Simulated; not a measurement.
# C5H5F3: one molecule under many settings, part 2 of 2

Gaussian basis; the settings change from run to run. Earlier steps stand in the parts before.

## Step 8: BHLYP/6-31G

This run has multiplicity 3, atoms shaken by 0.03 Å, high accuracy.

Contents of in.yaml:

```yaml
crystal:
  periodic: [false, false, false]
  atoms:
    - {symbol: F, position_ang: [-1.206286, -2.012345, -0.563786]}
    - {symbol: C, position_ang: [-0.827050, -0.880661, 0.137914]}
    - {symbol: C, position_ang: [0.460317, -0.991404, 0.860767]}
    - {symbol: C, position_ang: [1.193728, 0.053953, 0.689202]}
    - {symbol: C, position_ang: [0.510165, 1.103274, -0.184578]}
    - {symbol: F, position_ang: [1.337682, 1.605543, -1.135923]}
    - {symbol: C, position_ang: [-0.693366, 0.395374, -0.784378]}
    - {symbol: F, position_ang: [-1.765607, 1.157815, -0.915981]}
    - {symbol: H, position_ang: [-1.701161, -0.648454, 0.815528]}
    - {symbol: H, position_ang: [0.660246, -1.877626, 1.361789]}
    - {symbol: H, position_ang: [2.248787, 0.257912, 1.058283]}
    - {symbol: H, position_ang: [0.207651, 1.985191, 0.351228]}
    - {symbol: H, position_ang: [-0.359563, -0.080238, -1.769994]}
basis:
  gaussian: {orbitals: 6-31G}
magnetization: {spin_polarized: true, initial_magnetization: 2}
hamiltonian: {xc: {name: BHLYP}}
accuracy: high
output: {forces: true}
```

Launch:

```sh
> dft run in.yaml --threads 4 --pin off --events-out ev --progress --plain --max-ram 11315MiB
```

Log (excerpt; [...] marks lines left out):

```text
Functional definition: BHLYP
  name "BHLYP"
  cite "Becke, J. Chem. Phys. 98, 1372 (1993) doi:10.1063/1.464304"
  cite "Becke, Phys. Rev. A 38, 3098 (1988) doi:10.1103/PhysRevA.38.3098"
  cite "Lee, Yang & Parr, Phys. Rev. B 37, 785 (1988) doi:10.1103/PhysRevB.37.785"
[...]
2127 factors; integrals over basis functions are off by at most 4.7e-9 eV
[...]
mean field -13400.94362929 eV, -492.4755948906 hartree, gradient 4.7e-8 eV, S^2 2.009093; 0 other end points of the search recorded, 0 dependent functions left out
[...]
reference -13400.94365211 eV, -492.4755957291 hartree; 32, 30 occupied and 50, 52 virtual orbitals, 2127 factors
Total energy: -13400.94365211 eV, -492.4755957291 hartree
Atom 0 at    -1.206286    -2.012345    -0.563786 Å, force    -0.153558    -0.982474    -0.748030 eV/Å
Atom 1 at    -0.827050    -0.880661     0.137914 Å, force    -1.696651     2.427152     1.201484 eV/Å
[...]
Atom 3 at     1.193728     0.053953     0.689202 Å, force     9.397360    12.663763    -1.684072 eV/Å
Atom 4 at     0.510165     1.103274    -0.184578 Å, force    -0.670492    -0.933276     2.034947 eV/Å
Atom 5 at     1.337682     1.605543    -1.135923 Å, force     1.823767     0.752518    -2.181699 eV/Å
Atom 6 at    -0.693366     0.395374    -0.784378 Å, force     4.424128    -4.591798    -0.765400 eV/Å
Atom 7 at    -1.765607     1.157815    -0.915981 Å, force    -2.739217     1.633706    -0.148925 eV/Å
Atom 8 at    -1.701161    -0.648454     0.815528 Å, force     0.802943    -0.393601    -0.302079 eV/Å
Atom 9 at     0.660246    -1.877626     1.361789 Å, force     0.534250    -1.162569     0.759183 eV/Å
Atom 10 at     2.248787     0.257912     1.058283 Å, force    -1.886367    -0.510720    -0.719967 eV/Å
Atom 11 at     0.207651     1.985191     0.351228 Å, force    -0.489003     0.199123     0.692968 eV/Å
Atom 12 at    -0.359563    -0.080238    -1.769994 Å, force    -0.668545     1.191560     1.050171 eV/Å
Dipole moment:     0.228006    -0.059828     0.568048 e Å
```

Wall time 8 s (4 threads of Arm Neoverse V1, shared host).

Largest force 15.859 eV/Å, dipole 2.95 D, ⟨S²⟩ 2.009.

## Step 9: MP2/ANO-RCC-VTZP

Set apart from the defaults: a grid of angular degree 11, a point charge of 1.00 e beside it, relativity set to scalar, high accuracy.

Contents of in.yaml:

```yaml
crystal:
  periodic: [false, false, false]
  atoms:
    - {symbol: F, position_ang: [-1.214627, -1.998938, -0.553556]}
    - {symbol: C, position_ang: [-0.870489, -0.858599, 0.149151]}
    - {symbol: C, position_ang: [0.445407, -1.001834, 0.837746]}
    - {symbol: C, position_ang: [1.212937, 0.065855, 0.651628]}
    - {symbol: C, position_ang: [0.531388, 1.091660, -0.190695]}
    - {symbol: F, position_ang: [1.363006, 1.587061, -1.178399]}
    - {symbol: C, position_ang: [-0.656429, 0.334865, -0.776212]}
    - {symbol: F, position_ang: [-1.777607, 1.121251, -0.888272]}
    - {symbol: H, position_ang: [-1.693677, -0.655025, 0.843589]}
    - {symbol: H, position_ang: [0.689177, -1.871883, 1.434422]}
    - {symbol: H, position_ang: [2.199093, 0.228371, 1.068193]}
    - {symbol: H, position_ang: [0.181309, 1.953432, 0.389072]}
    - {symbol: H, position_ang: [-0.388987, -0.030915, -1.771968]}
basis:
  gaussian: {orbitals: ANO-RCC-VTZP, final_grid: {core_spheres: 5, valence_spheres: 4, degree: 11}, point_charges: [{charge: 1.00, position_ang: [7.013, 0.871, 0.724]}]}
hamiltonian: {xc: {name: HF}, pseudopotentials: {relativity: scalar}}
correlation: {method: mp2}
accuracy: high
output: {forces: true}
```

The command is unchanged.

Log (excerpt; [...] marks lines left out):

```text
Functional definition: HF
  name "HF"
  cite "Fock, Z. Phys. 61, 126 (1930) doi:10.1007/BF01340294"
  parent pbe
[...]
6011 factors; integrals over basis functions are off by at most 2.9e-9 eV
[...]
mean field -13363.20805824 eV, -491.0888382326 hartree, gradient 1.1e-8 eV, S^2 0.000000; 0 other end points of the search recorded, 0 dependent functions left out
8 core orbitals not correlated: weight in the atoms' cores, before any rotation towards them, 1.000 or more for the frozen orbitals, at most 0.000 for the correlated occupied ones
reference -13363.20805824 eV, -491.0888382326 hartree; 23, 23 occupied and 279, 279 virtual orbitals, 6011 factors
second order -42.24679970 eV of doubles, -0.00000000 eV of singles
[...]
Total energy: -13405.45485794 eV, -492.6413794857 hartree
Relativity: scalar
[...]
Atom 3 at     1.212937     0.065855     0.651628 Å, force     0.389500     0.386914    -0.119104 eV/Å
Atom 4 at     0.531388     1.091660    -0.190695 Å, force    -0.334261     0.175182     0.350624 eV/Å
Atom 5 at     1.363006     1.587061    -1.178399 Å, force     0.281737     0.083369    -0.203605 eV/Å
Atom 6 at    -0.656429     0.334865    -0.776212 Å, force     0.066825    -0.109231    -0.217751 eV/Å
Atom 7 at    -1.777607     1.121251    -0.888272 Å, force    -0.027110     0.056706     0.016065 eV/Å
Atom 8 at    -1.693677    -0.655025     0.843589 Å, force     0.136208    -0.004427    -0.085863 eV/Å
Atom 9 at     0.689177    -1.871883     1.434422 Å, force    -0.036171     0.078961    -0.056245 eV/Å
Atom 10 at     2.199093     0.228371     1.068193 Å, force    -0.114498    -0.022972     0.014001 eV/Å
Atom 11 at     0.181309     1.953432     0.389072 Å, force     0.032435    -0.119255    -0.097925 eV/Å
Atom 12 at    -0.388987    -0.030915    -1.771968 Å, force    -0.009428     0.023662     0.117141 eV/Å
Dipole moment:     0.032736    -0.103343     0.510055 e Å
```

Wall time 8.2 min (4 threads of Arm Neoverse V1, shared host); peak memory 4.4 GiB.

Largest force 0.655 eV/Å, dipole 2.50 D.

## Step 10: PBE-QIDH/6-31G*

Options: charge -1, multiplicity 2, coordinates scaled by 0.92, the search for lower states set to off.

Contents of in.yaml:

```yaml
crystal:
  periodic: [false, false, false]
  atoms:
    - {symbol: F, position_ang: [-1.117457, -1.839023, -0.509271]}
    - {symbol: C, position_ang: [-0.800850, -0.789911, 0.137218]}
    - {symbol: C, position_ang: [0.409774, -0.921687, 0.770726]}
    - {symbol: C, position_ang: [1.115902, 0.060586, 0.599497]}
    - {symbol: C, position_ang: [0.488877, 1.004327, -0.175439]}
    - {symbol: F, position_ang: [1.253965, 1.460096, -1.084127]}
    - {symbol: C, position_ang: [-0.603915, 0.308076, -0.714115]}
    - {symbol: F, position_ang: [-1.635398, 1.031551, -0.817210]}
    - {symbol: H, position_ang: [-1.558183, -0.602623, 0.776102]}
    - {symbol: H, position_ang: [0.634043, -1.722132, 1.319669]}
    - {symbol: H, position_ang: [2.023165, 0.210101, 0.982738]}
    - {symbol: H, position_ang: [0.166804, 1.797157, 0.357946]}
    - {symbol: H, position_ang: [-0.357868, -0.028442, -1.630210]}
basis:
  gaussian: {orbitals: "6-31G*"}
total_charge: -1
magnetization: {spin_polarized: true, initial_magnetization: 1}
hamiltonian: {xc: {name: PBE-QIDH}}
scf: {lower_state_search: off}
output: {forces: true}
```

The command is unchanged.

Log (excerpt; [...] marks lines left out):

```text
Functional definition: PBE-QIDH
  name "PBE-QIDH"
  cite "Brémond, Sancho-García, Pérez-Jiménez & Adamo, J. Chem. Phys. 141, 031101 (2014) doi:10.1063/1.4890314"
  cite "Perdew, Burke & Ernzerhof, Phys. Rev. Lett. 77, 3865 (1996) doi:10.1103/PhysRevLett.77.3865"
[...]
1252 factors; integrals over basis functions are off by at most 8.7e-4 eV
[...]
mean field -13378.36869133 eV, -491.6459812222 hartree, gradient 4.2e-6 eV, S^2 0.755559; 0 other end points of the search recorded, 0 dependent functions left out
8 core orbitals not correlated: weight in the atoms' cores, before any rotation towards them, 1.000 or more for the frozen orbitals, at most 0.000 for the correlated occupied ones
reference -13378.36869776 eV, -491.6459814587 hartree; 24, 23 occupied and 98, 99 virtual orbitals, 1252 factors
second order -34.25134619 eV of doubles, -0.00000000 eV of singles
[...]
Atom 4 at     0.488877     1.004327    -0.175439 Å, force     0.265883    -0.703432     2.502012 eV/Å
Atom 5 at     1.253965     1.460096    -1.084127 Å, force     4.465729     3.725600    -6.035984 eV/Å
Atom 6 at    -0.603915     0.308076    -0.714115 Å, force     1.272861    -0.872323     0.244151 eV/Å
Atom 7 at    -1.635398     1.031551    -0.817210 Å, force    -6.624310     4.566537    -1.119797 eV/Å
Atom 8 at    -1.558183    -0.602623     0.776102 Å, force    -3.846751     0.950754     2.447133 eV/Å
Atom 9 at     0.634043    -1.722132     1.319669 Å, force     0.681849    -3.388826     2.394512 eV/Å
Atom 10 at     2.023165     0.210101     0.982738 Å, force     3.763399     0.897623     1.646758 eV/Å
Atom 11 at     0.166804     1.797157     0.357946 Å, force    -1.764532     3.847389     1.942654 eV/Å
Atom 12 at    -0.357868    -0.028442    -1.630210 Å, force     1.199822    -1.472987    -3.504146 eV/Å
Dipole moment:    -0.394847     0.235677    -0.276351 e Å
Checks for a lower state left out: starts, cluster_reference, orbital_swaps, neighbouring_geometries, increment
```

Wall time 15 s (4 threads of Arm Neoverse V1, shared host); peak memory 0.83 GiB.

Largest force 11.201 eV/Å, ⟨S²⟩ 0.756.

## Step 11: The runs in one table

| level | charge | multiplicity | geometry | functions | energy (eV) | time |
| --- | --- | --- | --- | --- | --- | --- |
| RPA/cc-pVTZ | -1 | 2 | relaxed | 310 | -13400.468 | 25 s |
| MP2/def2-TZVP | 0 | 3 | relaxed | 278 | -13390.303 | 14 s |
| wB97/def2-TZVP | 0 | 1 | relaxed | 278 | -13419.751 | 13 s |
| r2SCAN0/aug-cc-pVDZ | 0 | 1 | relaxed | 229 | -13409.972 | 20 s |
| LC-wPBE/def2-TZVPD | 0 | 1 | relaxed | 350 | -13414.004 | 11 s |
| SVWN5/ANO-RCC-VTZP | 1 | 2 | relaxed | 310 | -13321.175 | 49 s |
| BHLYP/6-31G | 0 | 3 | shaken | 82 | -13400.944 | 8 s |
| MP2/ANO-RCC-VTZP | 0 | 1 | relaxed, point charge | 310 | -13405.455 | 8.2 min |
| PBE-QIDH/6-31G* | -1 | 2 | scaled | 130 | -13389.786 | 15 s |

## Step 12: Results

This closing draws on all 2 parts.

| quantity | value |
| --- | --- |
| runs | 9 |
| quickest | BHLYP/6-31G, 8 s |
| slowest | MP2/ANO-RCC-VTZP, 8.2 min |
| spread of total energies, same state and geometry | 9.8 eV |
| dipole, same state and geometry | 2.70 to 2.78 D |

In words: MP2/ANO-RCC-VTZP took 61 times as long as BHLYP/6-31G. The jobs differ in tasks and options as well as level. Total energies at one charge and spin differ by 10 eV between levels, so only differences within one level mean anything. At the PBE0-D4/def2-TZVP geometry and in the same state, the sound runs without point charges leave forces up to 0.42 eV/Å (wB97/def2-TZVP). At that geometry and state the dipole changes by 3 % between the lowest and highest value.
